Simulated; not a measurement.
# AlO2: from a guess to a relaxed structure, part 2 of 3

Aim: relax a trial structure of AlO2 and see where it ends.

DFT PBE, scalar-relativistic, plane waves, PAW. Earlier steps stand in the parts before.

**4. Coarse relaxation**

input.yaml reads:

```yaml
crystal:
  lattice:
    - [1.53368767, 0.88547499, 4.21207102]
    - [-1.53368767, 0.88547499, 4.21207102]
    - [0.0, -1.77094998, 4.21207102]
  atoms:
    - { symbol: Al, position: [0.0, 0.0, 0.0] }
    - { symbol: O, position: [0.261801, 0.261801, 0.261801], spin: 1.0 }
    - { symbol: O, position: [0.738199, 0.738199, 0.738199], spin: 1.0 }
basis:
  ecutwfc: 420
kpoints:
  mp_grid: { grid: [6, 6, 6] }
hamiltonian:
  xc: pbe
scf:
  occupations: { method: gaussian, width: 0.1 }
  lower_state_search: "off"
output:
  forces: true
  stress: true
  eigenvalues: true
  populations: true
magnetization:
  spin_polarized: true
relax:
  adjacent_minimum: "off"
  f_tol: 0.04
  max_steps: 70
  cell: { stress_tol: 0.4 }
```

On the command line:

```console
$ dft run input.yaml --threads 1 --pin off --max-ram 2560MiB --backend cpu --events-out ev --progress --plain --runs-dir out
```

The program printed:

```text
Warning: RAYON_NUM_THREADS=1 ignored (pool sized by the plan → 1); use --threads N
basis.fft_grid_basis auto: the FFT boxes are laid along the combinations [[1, 0, -1], [0, 1, -1], [0, 0, 1]] of the cell's own vectors, 3.067, 3.067 and 4.569 Å long. The dense box has 24×24×32 points. Along the cell's own vectors, as sized, it would have 32×32×32, 1.78 times as many. Of the 12 symmetry operations that the crystal satisfies within crystal.symmetry.tolerance (time reversal apart; of a slab, those that keep its plane) the dense box along the cell's own vectors carries 12, and the one as laid loses 8 of those. basis.fft_grid_basis: typed keeps the cell's own vectors: state it where this run's energies or levels are differenced outside the engine with another run's, or held beside a run that keeps those vectors.
Engine: dft, aarch64-unknown-linux-gnu
Pseudopotentials: kind: paw
Pseudopotential: Al, paw, valence charge 3, recommended cutoff 420 eV (normal), Al.paw
Pseudopotential: O, paw, valence charge 6, recommended cutoff 420 eV (normal), O.paw
Functional definition: PBE
  parameter kappa = 0.804
  parameter beta = 0.06672455060314922
  exchange = pbe_x(kappa = kappa, mu = beta*pi^2/3)
  correlation = pbe_c(beta = beta)
Crystal: 3 atoms, lattice volume = 34.321 Å³
Basis set: ecut = 420 eV, 657 PW (Γ), FFT grids on a1−a3, a2−a3, a3, exchange–correlation on 48×48×64 points (8 copies of the dense FFT grid, shifted against one another)
Bands: 13, of which v1, the nominal top of the filled ones, is band 8 counted from 1 (7 counted from 0)
Symmetry: 12 space group operations
Space group: R-3m (ITA 166), of the structure as read, at distance tolerance 3.2e-5 Å
Magnetic group: BNS 166.97 (UNI 1327), of the structure as read, at distance tolerance 3.2e-5 Å
k-points: 32 of 216
Non-local potential: Al, projectors of the file, l = 0: 2, l = 1: 2, l = 2: 1
Non-local potential: O, projectors of the file, l = 0: 2, l = 1: 2, l = 2: 1
PAW form: soft (Blöchl's): semilocal exchange-correlation on the pseudo side does not see the compensation charge
PAW one-centre angular grid: Al, 110 points (default); XC on 64 Gauss nodes
PAW one-centre angular grid: O, 110 points (default); XC on 64 Gauss nodes
Initial density: superposition of atomic densities (chi_scale 0.1, normalization cell, long waves kept (reshape's long-wave potential 0.02 eV rms))
Starting moments: Σ|m| = 2 μB on 2 of 3 sites
Initial wavefunctions: pseudopotential atomic-orbital guess
Functional: x = pbe(κ = 0.804, μ = 0.2195149727645171), c = pbe(β = 0.06672455060314922)
SCF iter   1: F=—  HF=-1673.524149 eV  |F-HF|=—  |Δ(HF+E_count)|=         —  Δρ=7.30e-2 (↑2.39e-2 ↓7.30e-2)  dr2=2.16e0  dr2_m=4.00e-1  M=1.000 μB ∫|m|=1.130 μB  β_m=0.30  ethr=3.10e-3  ⟨swp⟩=5.1  Hψ=4854  notcnv=0
preconditioner: auto → none  [metal: Δε(μ)=0.043 eV  Ē_g=17.643 eV  σ=0.100 eV  W_gap=0.24  n_scr=2 (ndim 8)  ℏωp=24.5 eV  f_vac=0.000  D(μ)=1.40/eV (n_scr^D=14)  sad-step TF]
SCF iter   2: F=—  HF=-1673.275621 eV  |F-HF|=—  |Δ(HF+E_count)|=   2.49e-1  Δρ=4.71e-2 (↑1.88e-2 ↓4.71e-2)  dr2=8.19e-1  dr2_m=2.12e-1  M=1.000 μB ∫|m|=1.113 μB  β_m=0.30  ethr=3.10e-3  ⟨swp⟩=2.9  Hψ=1980  notcnv=0  defer=69
SCF iter   3: F=—  HF=-1673.148964 eV  |F-HF|=—  |Δ(HF+E_count)|=   1.27e-1  Δρ=2.27e-2 (↑2.27e-2 ↓2.15e-2)  dr2=8.57e-2  dr2_m=1.15e-1  M=1.000 μB ∫|m|=1.099 μB  β_m=0.30  ethr=3.10e-3  ⟨swp⟩=2.3  Hψ=1434  notcnv=0  defer=69
SCF iter   4: F=—  HF=-1673.178234 eV  |F-HF|=—  |Δ(HF+E_count)|=   2.93e-2  Δρ=1.46e-2 (↑1.46e-2 ↓1.38e-2)  dr2=5.50e-3  dr2_m=6.13e-2  M=1.000 μB ∫|m|=1.088 μB  β_m=0.30  ethr=5.72e-4  ⟨swp⟩=3.0  Hψ=1612  notcnv=0  defer=69
SCF iter   5: F=—  HF=-1673.195417 eV  |F-HF|=—  |Δ(HF+E_count)|=   1.72e-2  Δρ=1.07e-2 (↑1.07e-2 ↓1.00e-2)  dr2=5.03e-4  dr2_m=3.36e-2  M=1.000 μB ∫|m|=1.081 μB  β_m=0.30  ethr=3.67e-5  ⟨swp⟩=2.4  Hψ=1338  notcnv=0  defer=69
SCF iter   6: F=—  HF=-1673.204094 eV  |F-HF|=—  |Δ(HF+E_count)|=   8.68e-3  Δρ=7.72e-3 (↑7.72e-3 ↓7.69e-3)  dr2=4.67e-5  dr2_m=1.86e-2  M=1.000 μB ∫|m|=1.076 μB  β_m=0.30  ethr=3.35e-6  ⟨swp⟩=2.0  Hψ=1346  notcnv=0  defer=68
SCF iter   7: F=—  HF=-1673.208843 eV  |F-HF|=—  |Δ(HF+E_count)|=   4.75e-3  Δρ=5.80e-3 (↑5.68e-3 ↓5.80e-3)  dr2=4.67e-6  dr2_m=1.04e-2  M=1.000 μB ∫|m|=1.072 μB  β_m=0.30  ethr=3.11e-7  ⟨swp⟩=2.1  Hψ=1366  notcnv=0  defer=68
Mixer restart at iter 7: flushing history
spin-set hold released at iteration 7 (site moments contracting): the magnetisation degrees of freedom join the quasi-Newton model from the next iteration; the mixer history was flushed
SCF iter   8: F=—  HF=-1673.211433 eV  |F-HF|=—  |Δ(HF+E_count)|=   2.59e-3  Δρ=4.39e-3 (↑4.21e-3 ↓4.39e-3)  dr2=7.59e-6  dr2_m=5.81e-3  M=1.000 μB ∫|m|=1.069 μB  β_m=0.65  ethr=3.11e-8  ⟨swp⟩=3.1  Hψ=1614  notcnv=0  defer=68
SCF iter   9: F=—  HF=-1673.214746 eV  |F-HF|=—  |Δ(HF+E_count)|=   3.31e-3  Δρ=1.97e-4 (↑1.64e-4 ↓1.97e-4)  dr2=2.12e-6  dr2_m=8.91e-6  M=1.000 μB ∫|m|=1.058 μB  β_m=0.81  ethr=3.11e-8  ⟨swp⟩=3.5  Hψ=1845  notcnv=0  defer=68
SCF iter  10: F=—  HF=-1673.214764 eV  |F-HF|=—  |Δ(HF+E_count)|=   1.75e-5  Δρ=7.52e-5 (↑3.06e-5 ↓7.52e-5)  dr2=8.27e-7  dr2_m=7.69e-7  M=1.000 μB ∫|m|=1.057 μB  β_m=0.89  ethr=1.41e-8  ⟨swp⟩=2.0  Hψ=1332  notcnv=0  defer=68
SCF iter  11: F=—  HF=-1673.214765 eV  |F-HF|=—  |Δ(HF+E_count)|=   1.60e-6  Δρ=6.05e-5 (↑6.05e-5 ↓3.19e-5)  dr2=2.00e-6  dr2_m=7.76e-8  M=1.000 μB ∫|m|=1.057 μB  β_m=0.69  ethr=5.51e-9  ⟨swp⟩=2.2  Hψ=1322  notcnv=0  defer=68
iter 12 did not close the SCF: its close was put off for a magnetic moment that had not settled (scf_convergence_deferred on its scf_iter line)
SCF iter  12: F=-1673.214765 eV  HF=-1673.214765 eV  |F-HF|=9.86e-9  |Δ(HF+E_count)|=   6.08e-7  Δρ=1.25e-5 (↑6.00e-6 ↓1.25e-5)  dr2=1.20e-8  dr2_m=2.64e-8  M=1.000 μB ∫|m|=1.057 μB  β_m=0.83  ethr=6.67e-10  ⟨swp⟩=7.9  Hψ=4534  notcnv=0
iter 13 did not close the SCF: its close was put off until two iterations running show no level that it waits for move by more than its bar (scf_convergence_deferred on its scf_iter line)
SCF iter  13: F=-1673.214765 eV  HF=-1673.214765 eV  |F-HF|=5.51e-9  |Δ(HF+E_count)|=   2.31e-8  Δρ=2.82e-6 (↑2.63e-6 ↓2.82e-6)  dr2=7.36e-9  dr2_m=1.07e-9  M=1.000 μB ∫|m|=1.057 μB  β_m=0.73  ethr=8.03e-11  ⟨swp⟩=1.8  Hψ=2538  notcnv=0
SCF iter  14: F=-1673.214765 eV  HF=-1673.214765 eV  |F-HF|=1.30e-11  |Δ(HF+E_count)|=   2.31e-9  Δρ=2.88e-7 (↑2.88e-7 ↓1.82e-7)  dr2=3.52e-12  dr2_m=1.55e-11  M=1.000 μB ∫|m|=1.057 μB  ethr=4.91e-11  ⟨swp⟩=1.0  Hψ=2205  notcnv=0
SCF 1 converged in 14 iterations: F = -1673.214765 eV  dr2 = 3.52e-12
relax step   1: F+E_penalty+E_count = -1673.21476461 eV  Δ(F+E_penalty+E_count) = +0.000e0 eV  max|allowed force component| = 8.517e-1 eV/Å  Δτ_max = 0.0000 Å  P = -14.308 GPa  Ω = 34.321 Å³  (14 SCF iters, dr2 threshold 1.00e-7 eV, accepted)
Crystal: 3 atoms, lattice volume = 33.128 Å³
Basis set: ecut = 420 eV, 633 PW (Γ), FFT grids on a1−a3, a2−a3, a3, exchange–correlation on 48×48×64 points (8 copies of the dense FFT grid, shifted against one another)
Initial density: handed on by an earlier stage of this run
Starting moments: Σ|m| = 2 μB on 2 of 3 sites; this step starts from the density that it was given
Initial wavefunctions: those handed on with the density
iter 1 solved again at ethr=5.88e-5 eV; its pass at ethr=3.10e-3 eV (dr2=8.82e-3 eV) is discarded
SCF iter   1: F=—  HF=-1673.355238 eV  |F-HF|=—  |Δ(HF+E_count)|=         —  Δρ=4.26e-3 (↑2.18e-3 ↓4.26e-3)  dr2=9.17e-3  dr2_m=1.21e-3  M=1.000 μB ∫|m|=1.051 μB  β_m=0.30  ethr=5.88e-5  ⟨swp⟩=1.0  Hψ=6183  notcnv=0
preconditioner: auto → none  [metal: Δε(μ)=0.027 eV  Ē_g=17.564 eV  σ=0.100 eV  W_gap=0.15  n_scr=2 (ndim 8)  ℏωp=25.0 eV  f_vac=0.024  D(μ)=0.89/eV (n_scr^D=2)]
SCF iter   2: F=—  HF=-1673.352867 eV  |F-HF|=—  |Δ(HF+E_count)|=   2.37e-3  Δρ=2.53e-3 (↑1.04e-3 ↓2.53e-3)  dr2=2.01e-3  dr2_m=5.76e-4  M=1.000 μB ∫|m|=1.051 μB  β_m=0.45  ethr=5.88e-5  ⟨swp⟩=2.0  Hψ=1168  notcnv=0
SCF iter   3: F=—  HF=-1673.352594 eV  |F-HF|=—  |Δ(HF+E_count)|=   2.72e-4  Δρ=7.73e-4 (↑4.40e-4 ↓7.73e-4)  dr2=9.93e-5  dr2_m=8.03e-5  M=1.000 μB ∫|m|=1.052 μB  β_m=0.54  ethr=1.34e-5  ⟨swp⟩=2.2  Hψ=1192  notcnv=0
SCF iter   4: F=—  HF=-1673.352672 eV  |F-HF|=—  |Δ(HF+E_count)|=   7.76e-5  Δρ=2.22e-4 (↑1.58e-4 ↓2.22e-4)  dr2=9.98e-6  dr2_m=6.55e-6  M=1.000 μB ∫|m|=1.052 μB  β_m=0.54  ethr=6.62e-7  ⟨swp⟩=2.1  Hψ=1290  notcnv=0
SCF iter   5: F=—  HF=-1673.352678 eV  |F-HF|=—  |Δ(HF+E_count)|=   6.12e-6  Δρ=5.73e-5 (↑5.73e-5 ↓3.94e-5)  dr2=2.11e-7  dr2_m=6.09e-7  M=1.000 μB ∫|m|=1.052 μB  β_m=0.75  ethr=2.00e-9  ⟨swp⟩=4.2  Hψ=4449  notcnv=0
iter 6 did not close the SCF: its close was put off for a magnetic moment that had not settled (scf_convergence_deferred on its scf_iter line)
SCF iter   6: F=-1673.352678 eV  HF=-1673.352678 eV  |F-HF|=3.06e-9  |Δ(HF+E_count)|=   5.08e-7  Δρ=6.70e-6 (↑3.94e-6 ↓6.70e-6)  dr2=2.61e-9  dr2_m=8.29e-9  M=1.000 μB ∫|m|=1.052 μB  β_m=0.87  ethr=1.40e-9  ⟨swp⟩=5.0  Hψ=3727  notcnv=0
SCF iter   7: F=-1673.352678 eV  HF=-1673.352678 eV  |F-HF|=1.96e-11  |Δ(HF+E_count)|=   5.03e-9  Δρ=1.23e-6 (↑1.23e-6 ↓5.74e-7)  dr2=1.88e-10  dr2_m=1.97e-10  M=1.000 μB ∫|m|=1.052 μB  ethr=1.74e-11  ⟨swp⟩=1.0  Hψ=2393  notcnv=0
SCF 2 converged in 7 iterations: F = -1673.352678 eV  dr2 = 1.88e-10
relax step   2: F+E_penalty+E_count = -1673.35267835 eV  Δ(F+E_penalty+E_count) = -1.379e-1 eV  max|allowed force component| = 7.041e-1 eV/Å  Δτ_max = 0.0039 Å  P = -8.355 GPa  Ω = 33.128 Å³  energy of the carried Pulay correction = +5.630e-3 eV  (7 SCF iters, dr2 threshold 3.00e-7 eV, accepted)
Crystal: 3 atoms, lattice volume = 32.887 Å³
Basis set: ecut = 420 eV, 645 PW (Γ), FFT grids on a1−a3, a2−a3, a3, exchange–correlation on 48×48×64 points (8 copies of the dense FFT grid, shifted against one another)
iter 1 solved again at ethr=4.19e-4 eV; its pass at ethr=3.10e-3 eV (dr2=6.28e-2 eV) is discarded
SCF iter   1: F=—  HF=-1673.397183 eV  |F-HF|=—  |Δ(HF+E_count)|=         —  Δρ=2.07e-2 (↑6.03e-3 ↓2.07e-2)  dr2=6.34e-2  dr2_m=4.39e-2  M=1.000 μB ∫|m|=1.042 μB  β_m=0.30  ethr=4.19e-4  ⟨swp⟩=1.0  Hψ=5944  notcnv=0
preconditioner: auto → none  [insulator: Δε(μ)=0.215 eV  Ē_g=18.256 eV  σ=0.100 eV  W_gap=0.87  n_scr=2 (ndim 8)  ℏωp=25.1 eV  f_vac=0.056  D(μ)=0.22/eV (n_scr^D=0)  ε∞_Penn≈2.9]
SCF iter   2: F=—  HF=-1673.395135 eV  |F-HF|=—  |Δ(HF+E_count)|=   2.05e-3  Δρ=1.34e-2 (↑4.44e-3 ↓1.34e-2)  dr2=1.37e-2  dr2_m=2.19e-2  M=1.000 μB ∫|m|=1.042 μB  β_m=0.49  ethr=4.19e-4  ⟨swp⟩=3.0  Hψ=1479  notcnv=0
SCF iter   3: F=—  HF=-1673.408099 eV  |F-HF|=—  |Δ(HF+E_count)|=   1.30e-2  Δρ=3.32e-3 (↑2.06e-3 ↓3.32e-3)  dr2=2.69e-4  dr2_m=2.02e-3  M=1.000 μB ∫|m|=1.044 μB  β_m=0.62  ethr=9.16e-5  ⟨swp⟩=2.1  Hψ=1522  notcnv=0
SCF iter   4: F=—  HF=-1673.409936 eV  |F-HF|=—  |Δ(HF+E_count)|=   1.84e-3  Δρ=4.63e-4 (↑4.50e-4 ↓4.63e-4)  dr2=1.23e-4  dr2_m=2.06e-5  M=1.000 μB ∫|m|=1.045 μB  β_m=0.55  ethr=1.79e-6  ⟨swp⟩=2.0  Hψ=1363  notcnv=0
SCF iter   5: F=—  HF=-1673.409897 eV  |F-HF|=—  |Δ(HF+E_count)|=   3.89e-5  Δρ=1.62e-4 (↑1.62e-4 ↓9.71e-5)  dr2=2.01e-6  dr2_m=3.26e-6  M=1.000 μB ∫|m|=1.045 μB  β_m=0.73  ethr=8.21e-7  ⟨swp⟩=2.2  Hψ=1194  notcnv=0
iter 6 did not close the SCF: its close was put off for a magnetic moment that had not settled (scf_convergence_deferred on its scf_iter line)
SCF iter   6: F=-1673.409901 eV  HF=-1673.409901 eV  |F-HF|=1.10e-7  |Δ(HF+E_count)|=   3.85e-6  Δρ=2.05e-5 (↑1.70e-5 ↓2.05e-5)  dr2=3.36e-8  dr2_m=7.45e-8  M=1.000 μB ∫|m|=1.045 μB  β_m=0.86  ethr=2.00e-9  ⟨swp⟩=6.6  Hψ=4498  notcnv=0
iter 7 did not close the SCF: its close was put off until two iterations running show no level that it waits for move by more than its bar (scf_convergence_deferred on its scf_iter line)
SCF iter   7: F=-1673.409901 eV  HF=-1673.409901 eV  |F-HF|=7.55e-10  |Δ(HF+E_count)|=   1.30e-7  Δρ=2.12e-6 (↑2.12e-6 ↓1.57e-6)  dr2=4.11e-10  dr2_m=9.33e-10  M=1.000 μB ∫|m|=1.045 μB  β_m=0.90  ethr=2.24e-10  ⟨swp⟩=1.9  Hψ=2568  notcnv=0
SCF iter   8: F=-1673.409901 eV  HF=-1673.409901 eV  |F-HF|=1.21e-11  |Δ(HF+E_count)|=   1.02e-9  Δρ=2.86e-7 (↑2.86e-7 ↓2.80e-7)  dr2=5.13e-12  dr2_m=2.06e-11  M=1.000 μB ∫|m|=1.045 μB  ethr=2.74e-12  ⟨swp⟩=1.0  Hψ=2403  notcnv=0
SCF 3 converged in 8 iterations: F = -1673.409901 eV  dr2 = 5.13e-12
relax step   3: F+E_penalty+E_count = -1673.40990076 eV  Δ(F+E_penalty+E_count) = -5.722e-2 eV  max|allowed force component| = 4.130e-1 eV/Å  Δτ_max = 0.0744 Å  P = +3.646 GPa  Ω = 32.887 Å³  energy of the carried Pulay correction = +6.793e-3 eV  (8 SCF iters, dr2 threshold 3.00e-7 eV, accepted)
[... 12 lines left out ...]
relax step   4: F+E_penalty+E_count = -1673.41962852 eV  Δ(F+E_penalty+E_count) = -9.728e-3 eV  max|allowed force component| = 6.156e-2 eV/Å  Δτ_max = 0.0257 Å  P = -0.381 GPa  Ω = 32.949 Å³  energy of the carried Pulay correction = +6.494e-3 eV  (7 SCF iters, dr2 threshold 3.00e-7 eV, accepted)
[... 11 lines left out ...]
relax step   5: F+E_penalty+E_count = -1673.41926702 eV  Δ(F+E_penalty+E_count) = +3.615e-4 eV  max|allowed force component| = 3.957e-3 eV/Å  Δτ_max = 0.0077 Å  P = +0.004 GPa  Ω = 33.118 Å³  energy of the carried Pulay correction = +5.679e-3 eV  (6 SCF iters, dr2 threshold 3.00e-7 eV, accepted)
[... 10 lines left out ...]
relax step   6: F+E_penalty+E_count = -1673.41993366 eV  Δ(F+E_penalty+E_count) = -6.666e-4 eV  max|allowed force component| = 4.655e-3 eV/Å  Δτ_max = 0.0000 Å  P = -0.066 GPa  Ω = 33.118 Å³  stress off target by 5.57e-1 GPa  SCF on the basis re-selected at this cell (its energy is not comparable with the rows above)  (5 SCF iters)
[... 12 lines left out ...]
relax step   7: F+E_penalty+E_count = -1673.41973899 eV  Δ(F+E_penalty+E_count) = +1.947e-4 eV  max|allowed force component| = 5.104e-3 eV/Å  Δτ_max = 0.0094 Å  P = +0.114 GPa  Ω = 33.448 Å³  energy of the carried Pulay correction = -1.398e-3 eV  (6 SCF iters, dr2 threshold 3.00e-7 eV, accepted)
Basis set: ecut = 420 eV, 645 PW (Γ), FFT grids on a1−a3, a2−a3, a3, exchange–correlation on 40×40×72 points (8 copies of the dense FFT grid, shifted against one another)
iter 1 solved again at ethr=6.32e-8 eV; its pass at ethr=3.10e-3 eV (dr2=9.48e-6 eV) is discarded
SCF iter   1: F=—  HF=-1673.421339 eV  |F-HF|=—  |Δ(HF+E_count)|=         —  Δρ=8.72e-5 (↑8.72e-5 ↓5.30e-5)  dr2=6.86e-7  dr2_m=1.22e-7  M=1.000 μB ∫|m|=1.048 μB  β_m=0.30  ethr=6.32e-8  ⟨swp⟩=3.2  Hψ=7596  notcnv=0
preconditioner: auto → none  [insulator: Δε(μ)=0.210 eV  Ē_g=18.004 eV  σ=0.100 eV  W_gap=0.86  n_scr=2 (ndim 8)  ℏωp=24.9 eV  f_vac=0.054  D(μ)=0.23/eV (n_scr^D=0)  ε∞_Penn≈2.9]
SCF iter   2: F=—  HF=-1673.421366 eV  |F-HF|=—  |Δ(HF+E_count)|=   2.72e-5  Δρ=5.92e-5 (↑5.92e-5 ↓3.52e-5)  dr2=2.73e-7  dr2_m=6.04e-8  M=1.000 μB ∫|m|=1.048 μB  β_m=0.53  ethr=4.58e-9  ⟨swp⟩=2.3  Hψ=1213  notcnv=0
SCF iter   3: F=—  HF=-1673.421392 eV  |F-HF|=—  |Δ(HF+E_count)|=   2.57e-5  Δρ=1.31e-5 (↑1.31e-5 ↓7.47e-6)  dr2=2.23e-8  dr2_m=3.22e-9  M=1.000 μB ∫|m|=1.048 μB  β_m=0.52  ethr=1.82e-9  ⟨swp⟩=2.2  Hψ=1247  notcnv=0
SCF iter   4: F=-1673.421393 eV  HF=-1673.421393 eV  |F-HF|=4.56e-9  |Δ(HF+E_count)|=   1.27e-6  Δρ=1.45e-6 (↑1.06e-6 ↓1.45e-6)  dr2=4.88e-10  dr2_m=1.22e-10  M=1.000 μB ∫|m|=1.048 μB  ethr=1.28e-11  ⟨swp⟩=3.6  Hψ=3722  notcnv=0
SCF 8 converged in 4 iterations: F = -1673.421393 eV  dr2 = 4.88e-10
relax step   8: F+E_penalty+E_count = -1673.42139300 eV  Δ(F+E_penalty+E_count) = -1.654e-3 eV  max|allowed force component| = 4.932e-3 eV/Å  Δτ_max = 0.0000 Å  P = +0.191 GPa  Ω = 33.448 Å³  stress off target by 3.75e-1 GPa  SCF on the basis re-selected at this cell (its energy is not comparable with the rows above)  (4 SCF iters)
basis re-selected at this cell: Δ(F+E_penalty+E_count) = -1.654e-3 eV, ΔP = +0.077 GPa vs the last step (what re-selecting the basis moved, of the pressure what is left beyond the Pulay correction that the steps carried, after the strain that the cell walked since its last selection, with what the two solves' SCF thresholds leave and, on support functions, any second-order correction that the steps lacked; it is no measure of the basis error at this ecutwfc). The dense FFT grid was sized anew with the basis: this SCF ran on 20×20×36 points, the steps before it on 20×20×32, so part of this shift can come from that change (see relax.cell in the input reference). This SCF's stress stands 3.75e-1 GPa from its target on what of the cell is left free (relax.cell.stress_tol is 4.00e-1 GPa) and its largest allowed force component is 4.93e-3 eV/Å (relax.f_tol is 4.00e-2 eV/Å): within both
SCF converged after 4 iterations
Magnetization: 1.0000 μB (8.0000 up, 7.0000 down)
Absolute magnetization: 1.0479 μB (∫|ρ↑−ρ↓|, with the PAW one-centre terms)
Spin contamination: 0.0029 ħ² per cell (⟨S²⟩ above its minimum at these occupations)
Per-site moments (μB) at R_I (Å): [(-0.004664636409166111, 0.7885245839206143), (0.44046168361552296, 0.7885245839206143), (0.4404616836155229, 0.7885245839206143)]
Free energy (F): -1673.421393 eV
Harris-Foulkes:  -1673.421393 eV  (|F-HF|=4.56e-9)
Internal energy: -1673.420230 eV  (E = F + TS)
E sigma→0 (E₀):  -1673.420812 eV
Entropy (-TS):   -0.001163 eV (-0.388 meV/atom)
Fermi energy:    3.485326 eV
--- Per-component energies (eV) ---
  E_band       = -42.739904
  E_kinetic    = 376.892273
  E_local      = -833.247678  (includes V_loc(G=0)·N_el)
  E_nonlocal   = 105.764579
  E_hartree    = 300.391112
  E_xc         = -187.873623
  E_vxc        = -217.974685  (∫ρ·V_xc dr)
  E_paw        = -783.397886  (= ΣΔE_a)
  E_vpaw       = -74.961372  (= ΣTr[D̂ρ^β])
  E_aug_tail   = 0.004874  (compensation charges beyond the density's cutoff)
  E_ewald      = -651.953881
  E_smearing   = -0.001163  (= −TS)
  E_closure    = 0.000000  (closes the sum)
  Σ components = -1673.421393   (vs F -1673.421393, Δ=0.00e0)
--- Forces (eV/Å), atoms counted from 1 ---
  atom   1  Al    -0.00000000     0.00000000     0.00000000
  atom   2  O      0.00000000     0.00000000     0.00493237
  atom   3  O      0.00000000    -0.00000000    -0.00493237
  max |Σ_I F_I| component: 4.63e-18 eV/Å
--- Stress (GPa, compression-positive) ---
        0.098516       0.000000       0.000000
        0.000000       0.098516      -0.000000
        0.000000      -0.000000       0.375316
  P = ⅓ Tr σ = 0.1908 GPa (1.908 kbar)
--- Band table (eV; the first three rows and the last of 64) ---
  k-point 0 ↑: bands = ["-15.6135", "-12.9797", "-0.9314", "1.5958", "1.5958", "2.7304", "2.7304", "2.8203", "9.7668", "12.6447", "17.5541", "18.8624", "18.8624"]
  k-point 1 ↑: bands = ["-15.3102", "-12.9610", "-0.7190", "0.4633", "1.3297", "1.7890", "2.6623", "3.0340", "11.0498", "13.5908", "16.5723", "18.6205", "19.2076"]
  k-point 2 ↑: bands = ["-14.5477", "-13.0354", "-1.3079", "-0.4795", "0.8834", "1.0214", "2.4742", "2.6461", "13.1488", "14.7472", "15.9091", "17.8572", "18.6055"]
  k-point 31 ↓: bands = ["-14.8423", "-12.4154", "1.1972", "2.0638", "2.0638", "2.8788", "3.1312", "3.1312", "11.6590", "12.5192", "17.3557", "19.1138", "19.1138"]
--- Relaxed structure (6 steps of the walk, 6 accepted, 2 SCFs on fresh bases) ---
  F+E_penalty+E_count = -1673.42139300 eV   max|allowed force component| = 4.932e-3 eV/Å   (the final SCF, on the basis selected at the relaxed cell)
  cell:  # Å, volume = 33.4483 Å³
    - [1.464336631473337, 0.8454351483653607, 4.502990484585902]
    - [-1.464336631473337, 0.8454351483653607, 4.502990484585902]
    - [-6.25756352960464e-33, -1.6908702967307214, 4.502990484585902]
  atoms:
    - { symbol: Al, position: [7.779308286846729e-19, 7.7793082868467535e-19, 7.779308286846743e-19] }
    - { symbol: O, position: [0.2673275567117641, 0.2673275567117641, 0.2673275567117641] }
    - { symbol: O, position: [0.7326724432882359, 0.7326724432882359, 0.7326724432882359] }
--- Löwdin populations: 3 sites ---
  site symbol       q [e]    m [muB]
     0     Al      1.6931    -0.0446
     1      O      6.5967     0.5249
     2      O      6.5967     0.5249
  spilling = 0.007571 (of n_electrons = 15.000000)
```

It took 18 s on 1 thread of Arm Neoverse V1, shared host; peak memory 0.29 GiB.

Relaxation path:

| step | E - E(step 1) (eV/cell) | largest force component (eV/Å) | pressure (GPa) | volume (Å³) |
| --- | --- | --- | --- | --- |
| 1 | 0.0000 | 0.8517 | -14.31 | 34.32 |
| 2 | -0.1379 | 0.7041 | -8.36 | 33.13 |
| 3 | -0.1951 | 0.4130 | 3.65 | 32.89 |
| 4 | -0.2049 | 0.0616 | -0.38 | 32.95 |
| 5 | -0.2045 | 0.0040 | 0.00 | 33.12 |
| 6 | -0.2052 | 0.0047 | -0.07 | 33.12 |
| 7 | -0.2050 | 0.0051 | 0.11 | 33.45 |
| 8 | -0.2066 | 0.0049 | 0.19 | 33.45 |

Step 1 is the start. Steps 6, 8 each repeat the geometry before them on a plane-wave basis chosen anew, so the energy can jump there without any move.

Lengths and angles in the start's conventional setting:

|  | before | after | change |
| --- | --- | --- | --- |
| a (Å) | 3.067 | 2.929 | -4.5 % |
| b (Å) | 3.067 | 2.929 | -4.5 % |
| c (Å) | 12.636 | 13.509 | +6.9 % |
| volume (Å³/atom) | 11.44 | 11.15 | -2.5 % |
| shortest distance (Å) | 1.988 | 1.912 | -3.9 % |
| space group (0.01 Å) | R-3m | R-3m | same |

Forces and stress were held to the start's 12 operations: a distortion of lower symmetry was not tested.

Per atom:

| atom | moment in the atom's sphere (μB) | Löwdin electrons |
| --- | --- | --- |
| Al1 | 0.00 | 1.69 |
| O2 | 0.44 | 6.60 |
| O3 | 0.44 | 6.60 |

[end of part 2 of 3]
